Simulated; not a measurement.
# C9H15In: one molecule under many settings

How do the results and run time of C9H15In respond when the settings are drawn wide?

Method: the settings change from run to run; program: unnamed code, Gaussian basis.

1 further run of the same task is left out (for a known fault of the program).

**1. The geometry**

The structure was relaxed beforehand with PBE0-D4 in a triple-zeta def2 set. In takes a core potential in def2 sets; no spin-orbit term is included.

SMILES `C=C[CH2][In]([CH2]C=C)[CH2]C=C`, 25 atoms, charge 0, spin multiplicity 1.

Atoms are counted from 1 here; the program's logs count them from 0.

Bond lengths: C1–C2 1.332 Å, C1–H11 1.086 Å, C1–H12 1.083 Å, C2–C3 1.476 Å, C2–H13 1.090 Å, C3–In4 2.190 Å, C3–H14 1.092 Å, C3–H15 1.093 Å, In4–C5 2.205 Å, In4–C8 2.186 Å, C5–C6 1.469 Å, C5–H16 1.089 Å, C5–H17 1.086 Å, C6–C7 1.346 Å, C6–H18 1.089 Å, C7–H19 1.087 Å, C7–H20 1.082 Å, C8–C9 1.474 Å and more. Angles: C2–C1–H11 121.6°, C2–C1–H12 121.4°, H11–C1–H12 117.1°, C1–C2–C3 126.4°, C1–C2–H13 118.0°, C3–C2–H13 115.6°, C2–C3–In4 109.8°, C2–C3–H14 112.5°, C2–C3–H15 112.1°, In4–C3–H14 106.5°, In4–C3–H15 107.0°, H14–C3–H15 108.8°, C3–In4–C5 116.9°, C3–In4–C8 123.5°, C5–In4–C8 118.4°, In4–C5–C6 87.9°, In4–C5–H16 109.1°, In4–C5–H17 116.3° and more.

Geometry (Å):

```xyz
25
charge 0, multiplicity 1
C    -0.9192   -3.3430   -1.4163
C    -0.5564   -2.1344   -1.8415
C     0.8001   -1.5558   -1.7809
In    0.9475   -0.1918   -0.0744
C     1.5607    1.8822   -0.5035
C     0.1369    2.2444   -0.5165
C    -0.7467    1.9563   -1.4900
C     0.1435   -0.6488    1.9065
C     0.1763    0.5445    2.7710
C    -0.8477    1.3531    3.0392
H    -0.1983   -4.0381   -0.9960
H    -1.9478   -3.6768   -1.4766
H    -1.3285   -1.4831   -2.2500
H     1.0429   -0.9682   -2.6681
H     1.5674   -2.3218   -1.6443
H     2.0505    1.9144   -1.4753
H     2.1447    2.3805    0.2639
H    -0.2531    2.6671    0.4085
H    -0.4322    1.5324   -2.4397
H    -1.7968    2.1946   -1.3799
H     0.7486   -1.4661    2.3060
H    -0.8699   -1.0215    1.7423
H     1.1456    0.7922    3.2029
H    -0.7276    2.2245    3.6713
H    -1.8403    1.1631    2.6414
```

**2. wB97X/def2-TZVP**

Options: finite nuclei, high accuracy.

in.yaml reads:

```yaml
crystal:
  periodic: [false, false, false]
  atoms:
    - {symbol: C, position_ang: [-0.919234, -3.343032, -1.416321]}
    - {symbol: C, position_ang: [-0.556411, -2.134434, -1.841527]}
    - {symbol: C, position_ang: [0.800120, -1.555766, -1.780871]}
    - {symbol: In, position_ang: [0.947491, -0.191832, -0.074420]}
    - {symbol: C, position_ang: [1.560714, 1.882179, -0.503548]}
    - {symbol: C, position_ang: [0.136871, 2.244424, -0.516522]}
    - {symbol: C, position_ang: [-0.746669, 1.956285, -1.489977]}
    - {symbol: C, position_ang: [0.143510, -0.648782, 1.906538]}
    - {symbol: C, position_ang: [0.176279, 0.544521, 2.771019]}
    - {symbol: C, position_ang: [-0.847722, 1.353099, 3.039197]}
    - {symbol: H, position_ang: [-0.198274, -4.038075, -0.995989]}
    - {symbol: H, position_ang: [-1.947792, -3.676758, -1.476585]}
    - {symbol: H, position_ang: [-1.328546, -1.483072, -2.249988]}
    - {symbol: H, position_ang: [1.042866, -0.968231, -2.668146]}
    - {symbol: H, position_ang: [1.567353, -2.321751, -1.644279]}
    - {symbol: H, position_ang: [2.050473, 1.914358, -1.475293]}
    - {symbol: H, position_ang: [2.144703, 2.380530, 0.263938]}
    - {symbol: H, position_ang: [-0.253113, 2.667141, 0.408541]}
    - {symbol: H, position_ang: [-0.432162, 1.532380, -2.439691]}
    - {symbol: H, position_ang: [-1.796784, 2.194611, -1.379932]}
    - {symbol: H, position_ang: [0.748564, -1.466062, 2.305992]}
    - {symbol: H, position_ang: [-0.869924, -1.021498, 1.742270]}
    - {symbol: H, position_ang: [1.145629, 0.792167, 3.202875]}
    - {symbol: H, position_ang: [-0.727621, 2.224543, 3.671301]}
    - {symbol: H, position_ang: [-1.840310, 1.163067, 2.641418]}
basis:
  gaussian: {orbitals: def2-TZVP, nuclear_model: gaussian}
hamiltonian: {xc: {name: wB97X}}
accuracy: high
output: {forces: true}
```

Started as:

```
$ dft run in.yaml --threads 4 --pin off --events-out ev --progress --plain --max-ram 46080MiB --backend cuda --devices 0, --max-vram 37GiB
```

Standard output, cut to the lines that bear on the results:

```text
Functional definition: wB97X
  name "wB97X"
  cite "Chai & Head-Gordon, J. Chem. Phys. 128, 084106 (2008) doi:10.1063/1.2834918"
  cite "Becke, J. Chem. Phys. 107, 8554 (1997) doi:10.1063/1.475007"
[...]
  # The coefficients of nought are those of the uniform gas.
[...]
      + exact_x_lr(omega)
[...]
      + integral(e_c_pw_opposite_spin*poly(b97_u_opposite, 1, cos1, cos2, cos3, cos4))
8129 factors; integrals over basis functions are off by at most 2.0e-7 eV
933 factors; integrals over basis functions are off by at most 2.8e-9 eV
[...]
mean field -14751.23003370 eV, -542.0977049958 hartree, gradient 4.4e-8 eV, S^2 0.000000; 0 other end points of the search recorded, 0 dependent functions left out
[...]
reference -14751.23002795 eV, -542.0977047845 hartree; 45, 45 occupied and 374, 374 virtual orbitals, 8129 factors
Total energy: -14751.23002795 eV, -542.0977047845 hartree
Atom 0 at    -0.919234    -3.343032    -1.416321 Å, force     0.028324     0.131987    -0.047962 eV/Å
Atom 1 at    -0.556411    -2.134434    -1.841527 Å, force    -0.279491    -0.259458     0.002350 eV/Å
Atom 2 at     0.800120    -1.555766    -1.780871 Å, force     0.290655     0.233048     0.194079 eV/Å
Atom 3 at     0.947491    -0.191832    -0.074420 Å, force    -0.013996     0.021951    -0.045383 eV/Å
Atom 4 at     1.560714     1.882179    -0.503548 Å, force     0.241787    -0.293432     0.062007 eV/Å
[...]
Atom 9 at    -0.847722     1.353099     3.039197 Å, force     0.123200    -0.084010    -0.018867 eV/Å
Atom 10 at    -0.198274    -4.038075    -0.995989 Å, force     0.002770     0.010665    -0.011420 eV/Å
Atom 11 at    -1.947792    -3.676758    -1.476585 Å, force     0.012582     0.008790     0.001392 eV/Å
Atom 12 at    -1.328546    -1.483072    -2.249988 Å, force     0.000031    -0.018696    -0.001622 eV/Å
Atom 13 at     1.042866    -0.968231    -2.668146 Å, force    -0.011472    -0.061713    -0.013056 eV/Å
Atom 14 at     1.567353    -2.321751    -1.644279 Å, force    -0.029989    -0.012758    -0.054605 eV/Å
Atom 15 at     2.050473     1.914358    -1.475293 Å, force    -0.024374     0.055432     0.014946 eV/Å
Atom 16 at     2.144703     2.380530     0.263938 Å, force    -0.017885     0.037298    -0.037837 eV/Å
Atom 17 at    -0.253113     2.667141     0.408541 Å, force    -0.005166     0.017138    -0.024915 eV/Å
Atom 18 at    -0.432162     1.532380    -2.439691 Å, force     0.015305     0.000553     0.000468 eV/Å
Atom 19 at    -1.796784     2.194611    -1.379932 Å, force     0.012622     0.009027    -0.003571 eV/Å
Atom 20 at     0.748564    -1.466062     2.305992 Å, force    -0.053406     0.020447     0.038110 eV/Å
Atom 21 at    -0.869924    -1.021498     1.742270 Å, force     0.009914    -0.001642     0.051055 eV/Å
Atom 22 at     1.145629     0.792167     3.202875 Å, force    -0.020915     0.001101     0.001900 eV/Å
Atom 23 at    -0.727621     2.224543     3.671301 Å, force     0.001624    -0.012351    -0.006376 eV/Å
Atom 24 at    -1.840310     1.163067     2.641418 Å, force     0.007468    -0.010149    -0.000446 eV/Å
Dipole moment:     0.256680     0.007675    -0.003016 e Å
```

Run time: 22 s. Hardware: 1 × H100 (card shared with other runs) with 4 threads of AMD EPYC 7R13, shared host; peak host memory 2.3 GiB.

Largest force 0.420 eV/Å, dipole 1.23 D.

**3. PBEsol/ANO-RCC-VTZP**

Options: a grid of angular degree 47, D3(BJ) dispersion.

in.yaml, as its differences from that of step 2:

```diff
@@ -29,5 +29,3 @@
 basis:
-  gaussian: {orbitals: def2-TZVP, nuclear_model: gaussian}
-hamiltonian: {xc: {name: wB97X}}
-accuracy: high
-output: {forces: true}
+  gaussian: {orbitals: ANO-RCC-VTZP, final_grid: {core_spheres: 20, valence_spheres: 16, degree: 47}}
+hamiltonian: {xc: {name: PBEsol}, dispersion: d3bj}
```

Same command.

Standard output:

```text
Functional definition: PBEsol
  name "PBEsol"
  cite "Perdew et al., Phys. Rev. Lett. 100, 136406 (2008) doi:10.1103/PhysRevLett.100.136406"
  cite "Perdew, Burke & Ernzerhof, Phys. Rev. Lett. 77, 3865 (1996) doi:10.1103/PhysRevLett.77.3865"
  parent pbesol
  exchange = pbesol_x
  correlation = pbesol_c
3382 factors; their error is unknown
mean field evaluation 1: about -169429.5540 eV, gradient 1.3e2 eV
mean field evaluation 2: about -169336.1019 eV, gradient 2.2e2 eV
mean field evaluation 4: about -169467.6433 eV, gradient 2.7e1 eV
mean field evaluation 8: about -169469.3404 eV, gradient 4.6e-1 eV
mean field evaluation 16: about -169469.2408 eV, gradient 1.8e-2 eV
mean field -169469.24076782 eV, -6227.8797278402 hartree, gradient 2.7e-5 eV, S^2 0.000000; 0 other end points of the search recorded, 0 dependent functions left out
reference -169469.24087729 eV, -6227.8797318631 hartree; 59, 59 occupied and 489, 489 virtual orbitals, 3382 factors
Total energy: -169469.56195819 eV, -6227.8915313685 hartree
Relativity: scalar
```

Run time: 9.5 s. Hardware: 1 × H100 (card shared with other runs) with 4 threads of AMD EPYC 7R13, shared host; peak host memory 1.6 GiB.

**4. SPW92/def2-SVPD**

This run has atoms shaken by 0.03 Å.

in.yaml reads:

```yaml
crystal:
  periodic: [false, false, false]
  atoms:
    - {symbol: C, position_ang: [-0.951613, -3.359984, -1.414836]}
    - {symbol: C, position_ang: [-0.506431, -2.139041, -1.831436]}
    - {symbol: C, position_ang: [0.780901, -1.565886, -1.746544]}
    - {symbol: In, position_ang: [0.900270, -0.222756, -0.102721]}
    - {symbol: C, position_ang: [1.545353, 1.927238, -0.507785]}
    - {symbol: C, position_ang: [0.127271, 2.262313, -0.489660]}
    - {symbol: C, position_ang: [-0.736451, 1.965216, -1.525292]}
    - {symbol: C, position_ang: [0.101393, -0.607454, 1.908633]}
    - {symbol: C, position_ang: [0.190142, 0.574735, 2.812997]}
    - {symbol: C, position_ang: [-0.812009, 1.367862, 3.054842]}
    - {symbol: H, position_ang: [-0.253235, -4.066744, -1.017130]}
    - {symbol: H, position_ang: [-1.897329, -3.669402, -1.478016]}
    - {symbol: H, position_ang: [-1.325975, -1.482662, -2.261128]}
    - {symbol: H, position_ang: [1.058003, -0.974090, -2.640682]}
    - {symbol: H, position_ang: [1.552952, -2.307993, -1.655143]}
    - {symbol: H, position_ang: [2.112681, 1.913678, -1.470451]}
    - {symbol: H, position_ang: [2.184422, 2.377428, 0.224957]}
    - {symbol: H, position_ang: [-0.251242, 2.642286, 0.355658]}
    - {symbol: H, position_ang: [-0.484549, 1.494517, -2.477636]}
    - {symbol: H, position_ang: [-1.816362, 2.176796, -1.403828]}
    - {symbol: H, position_ang: [0.724019, -1.404679, 2.278104]}
    - {symbol: H, position_ang: [-0.887878, -1.051915, 1.759790]}
    - {symbol: H, position_ang: [1.154393, 0.882872, 3.197775]}
    - {symbol: H, position_ang: [-0.741701, 2.214449, 3.679929]}
    - {symbol: H, position_ang: [-1.875083, 1.122308, 2.697521]}
basis:
  gaussian: {orbitals: def2-SVPD}
hamiltonian: {xc: {name: SPW92}}
```

The command is unchanged.

Standard output:

```text
Functional definition: SPW92
  name "SPW92"
  cite "Dirac, Proc. Camb. Phil. Soc. 26, 376 (1930) doi:10.1017/S0305004100016108"
  cite "Slater, Phys. Rev. 81, 385 (1951) doi:10.1103/PhysRev.81.385"
  cite "Perdew & Wang, Phys. Rev. B 45, 13244 (1992) doi:10.1103/PhysRevB.45.13244"
  exchange = slater_x
  correlation = pw_c
2834 factors; their error is unknown
mean field evaluation 1: about -14606.9445 eV, gradient 1.2e2 eV
mean field evaluation 2: about -14521.0756 eV, gradient 2.0e2 eV
mean field evaluation 4: about -14640.8036 eV, gradient 2.7e1 eV
mean field evaluation 8: about -14643.0324 eV, gradient 6.0e-1 eV
mean field evaluation 16: about -14642.8870 eV, gradient 5.8e-3 eV
mean field -14642.88698231 eV, -538.1161712947 hartree, gradient 7.3e-5 eV, S^2 0.000000; 0 other end points of the search recorded, 0 dependent functions left out
reference -14642.88706125 eV, -538.1161741958 hartree; 45, 45 occupied and 287, 287 virtual orbitals, 2834 factors
Total energy: -14642.88706125 eV, -538.1161741958 hartree
```

Run time: 2.8 s. Hardware: 1 × H100 (card shared with other runs) with 4 threads of AMD EPYC 7R13, shared host; peak host memory 0.93 GiB.

**5. B97/x2c-TZVPPall**

in.yaml reads:

```yaml
crystal:
  periodic: [false, false, false]
  atoms:
    - {symbol: C, position_ang: [-0.919234, -3.343032, -1.416321]}
    - {symbol: C, position_ang: [-0.556411, -2.134434, -1.841527]}
    - {symbol: C, position_ang: [0.800120, -1.555766, -1.780871]}
    - {symbol: In, position_ang: [0.947491, -0.191832, -0.074420]}
    - {symbol: C, position_ang: [1.560714, 1.882179, -0.503548]}
    - {symbol: C, position_ang: [0.136871, 2.244424, -0.516522]}
    - {symbol: C, position_ang: [-0.746669, 1.956285, -1.489977]}
    - {symbol: C, position_ang: [0.143510, -0.648782, 1.906538]}
    - {symbol: C, position_ang: [0.176279, 0.544521, 2.771019]}
    - {symbol: C, position_ang: [-0.847722, 1.353099, 3.039197]}
    - {symbol: H, position_ang: [-0.198274, -4.038075, -0.995989]}
    - {symbol: H, position_ang: [-1.947792, -3.676758, -1.476585]}
    - {symbol: H, position_ang: [-1.328546, -1.483072, -2.249988]}
    - {symbol: H, position_ang: [1.042866, -0.968231, -2.668146]}
    - {symbol: H, position_ang: [1.567353, -2.321751, -1.644279]}
    - {symbol: H, position_ang: [2.050473, 1.914358, -1.475293]}
    - {symbol: H, position_ang: [2.144703, 2.380530, 0.263938]}
    - {symbol: H, position_ang: [-0.253113, 2.667141, 0.408541]}
    - {symbol: H, position_ang: [-0.432162, 1.532380, -2.439691]}
    - {symbol: H, position_ang: [-1.796784, 2.194611, -1.379932]}
    - {symbol: H, position_ang: [0.748564, -1.466062, 2.305992]}
    - {symbol: H, position_ang: [-0.869924, -1.021498, 1.742270]}
    - {symbol: H, position_ang: [1.145629, 0.792167, 3.202875]}
    - {symbol: H, position_ang: [-0.727621, 2.224543, 3.671301]}
    - {symbol: H, position_ang: [-1.840310, 1.163067, 2.641418]}
basis:
  gaussian: {orbitals: x2c-TZVPPall}
hamiltonian: {xc: {name: B97}}
```

Launched as before.

Standard output, cut to the lines that bear on the results:

```text
Functional definition: B97
  name "B97"
  cite "Becke, J. Chem. Phys. 107, 8554 (1997) doi:10.1063/1.475007"
[...]
      + integral(e_c_pw_opposite_spin*poly(b97_u_opposite, cos0, cos1, cos2))
3160 factors; their error is unknown
[...]
mean field -169607.93149063 eV, -6232.9765178957 hartree, gradient 2.0e-5 eV, S^2 0.000000; 0 other end points of the search recorded, 0 dependent functions left out
reference -169607.93153106 eV, -6232.9765193812 hartree; 59, 59 occupied and 490, 490 virtual orbitals, 3160 factors
Total energy: -169607.93153106 eV, -6232.9765193812 hartree
Relativity: scalar
```

Wall time 5.5 s (1 × H100 (card shared with other runs) with 4 threads of AMD EPYC 7R13, shared host); peak host memory 1.2 GiB.

**6. PBE0-DH/def2-TZVP**

Set apart from the defaults: density fitting with def2-universal-jkfit, relativity set to none, the search for lower states set to light.

in.yaml, as its differences from that of step 5:

```diff
@@ -29,3 +29,4 @@
 basis:
-  gaussian: {orbitals: x2c-TZVPPall}
-hamiltonian: {xc: {name: B97}}
+  gaussian: {orbitals: def2-TZVP, fitting: {mean_field: def2-universal-jkfit}}
+hamiltonian: {xc: {name: PBE0-DH}, pseudopotentials: {relativity: none}}
+scf: {lower_state_search: light}
```

Same command.

Standard output, cut to the lines that bear on the results:

```text
Functional definition: PBE0-DH
  name "PBE0-DH"
  cite "Brémond & Adamo, J. Chem. Phys. 135, 024106 (2011) doi:10.1063/1.3604569"
  cite "Perdew, Burke & Ernzerhof, Phys. Rev. Lett. 77, 3865 (1996) doi:10.1103/PhysRevLett.77.3865"
[...]
1163 factors; integrals over basis functions are off by at most 4.6e-1 eV
[...]
mean field -14731.89445122 eV, -541.3871354456 hartree, gradient 8.1e-6 eV, S^2 0.000000; 0 other end points of the search recorded, 0 dependent functions left out
13 core orbitals not correlated: weight in the atoms' cores, before any rotation towards them, 1.000 or more for the frozen orbitals, at most 0.000 for the correlated occupied ones
reference -14731.89448330 eV, -541.3871366246 hartree; 32, 32 occupied and 374, 374 virtual orbitals, 1163 factors
second order -58.93426611 eV of doubles, -0.00000000 eV of singles
Total energy: -14739.26126656 eV, -541.6578609161 hartree
```

Wall time 2.7 s (1 × H100 (card shared with other runs) with 4 threads of AMD EPYC 7R13, shared host); peak host memory 1.6 GiB.

**7. r2SCAN/def2-TZVP**

Set apart from the defaults: multiplicity 3, atoms shaken by 0.15 Å, D4 dispersion.

in.yaml reads:

```yaml
crystal:
  periodic: [false, false, false]
  atoms:
    - {symbol: C, position_ang: [-0.729702, -3.395424, -1.461386]}
    - {symbol: C, position_ang: [-0.327111, -1.912147, -2.126597]}
    - {symbol: C, position_ang: [1.094282, -1.546592, -1.684621]}
    - {symbol: In, position_ang: [1.164578, 0.094653, -0.018816]}
    - {symbol: C, position_ang: [1.460020, 2.240137, -0.393779]}
    - {symbol: C, position_ang: [0.136436, 2.241289, -0.346516]}
    - {symbol: C, position_ang: [-0.684272, 1.950977, -1.652052]}
    - {symbol: C, position_ang: [0.162239, -0.701961, 2.057627]}
    - {symbol: C, position_ang: [0.396999, 0.535156, 2.886378]}
    - {symbol: C, position_ang: [-0.764079, 1.310135, 2.831509]}
    - {symbol: H, position_ang: [-0.194927, -4.263364, -0.888893]}
    - {symbol: H, position_ang: [-1.966782, -3.498894, -1.503333]}
    - {symbol: H, position_ang: [-1.272025, -1.620929, -2.623495]}
    - {symbol: H, position_ang: [0.922337, -0.859919, -2.725514]}
    - {symbol: H, position_ang: [1.520858, -2.370864, -1.694605]}
    - {symbol: H, position_ang: [1.983474, 1.784528, -1.569021]}
    - {symbol: H, position_ang: [2.128946, 2.651838, 0.443239]}
    - {symbol: H, position_ang: [-0.194180, 2.688874, 0.250516]}
    - {symbol: H, position_ang: [-0.376632, 1.537989, -2.340594]}
    - {symbol: H, position_ang: [-1.700147, 2.447391, -1.462436]}
    - {symbol: H, position_ang: [0.780268, -1.700801, 2.133068]}
    - {symbol: H, position_ang: [-0.956351, -0.981155, 1.523516]}
    - {symbol: H, position_ang: [1.339931, 0.631273, 3.520655]}
    - {symbol: H, position_ang: [-0.521760, 2.055241, 3.951746]}
    - {symbol: H, position_ang: [-2.122228, 1.304941, 2.721022]}
basis:
  gaussian: {orbitals: def2-TZVP}
magnetization: {spin_polarized: true, initial_magnetization: 2}
hamiltonian: {xc: {name: r2SCAN}, dispersion: d4}
output: {forces: true}
```

Launched as before.

Standard output, cut to the lines that bear on the results:

```text
Functional definition: r2SCAN
  name "r2SCAN"
  cite "Furness, Kaplan, Ning, Perdew & Sun, J. Phys. Chem. Lett. 11, 8208 (2020) doi:10.1021/acs.jpclett.0c02405"
  cite "Furness, Kaplan, Ning, Perdew & Sun, J. Phys. Chem. Lett. 11, 9248 (2020) doi:10.1021/acs.jpclett.0c03077"
  parent r2scan
[...]
2668 factors; their error is unknown
[...]
mean field -14732.05180157 eV, -541.3929179643 hartree, gradient 2.5e-5 eV, S^2 2.059450; 10 other end points of the search recorded, 0 dependent functions left out
[...]
reference -14732.05182792 eV, -541.3929189326 hartree; 46, 44 occupied and 373, 375 virtual orbitals, 2668 factors
Total energy: -14732.24051416 eV, -541.3998530239 hartree
Atom 0 at    -0.729702    -3.395424    -1.461386 Å, force    -3.235112     0.422930    -0.551361 eV/Å
Atom 1 at    -0.327111    -1.912147    -2.126597 Å, force     0.687079    -5.181443     3.581219 eV/Å
[...]
Atom 15 at     1.983474     1.784528    -1.569021 Å, force    -1.072590     2.052418     3.667164 eV/Å
Atom 16 at     2.128946     2.651838     0.443239 Å, force    -0.838029    -0.592214    -1.649546 eV/Å
Atom 17 at    -0.194180     2.688874     0.250516 Å, force    -9.663859    11.174626    15.889478 eV/Å
Atom 18 at    -0.376632     1.537989    -2.340594 Å, force     5.579102    -7.132185   -12.572927 eV/Å
Atom 19 at    -1.700147     2.447391    -1.462436 Å, force     1.336928    -1.520553    -1.045360 eV/Å
Atom 20 at     0.780268    -1.700801     2.133068 Å, force    -1.071833     2.088588     0.230009 eV/Å
Atom 21 at    -0.956351    -0.981155     1.523516 Å, force     3.060821     1.162420     2.006478 eV/Å
Atom 22 at     1.339931     0.631273     3.520655 Å, force    -1.567440     0.338521    -1.069020 eV/Å
Atom 23 at    -0.521760     2.055241     3.951746 Å, force    -1.284311    -1.204609    -3.521924 eV/Å
Atom 24 at    -2.122228     1.304941     2.721022 Å, force     4.895478    -0.755810    -0.271478 eV/Å
Dipole moment:     0.261603    -0.052379    -0.015262 e Å
```

Run time: 20 s. Hardware: 1 × H100 (card shared with other runs) with 4 threads of AMD EPYC 7R13, shared host; peak host memory 1.3 GiB.

Largest force 23.827 eV/Å, dipole 1.28 D, ⟨S²⟩ 2.059.

(Part 1 of 2 ends here.)
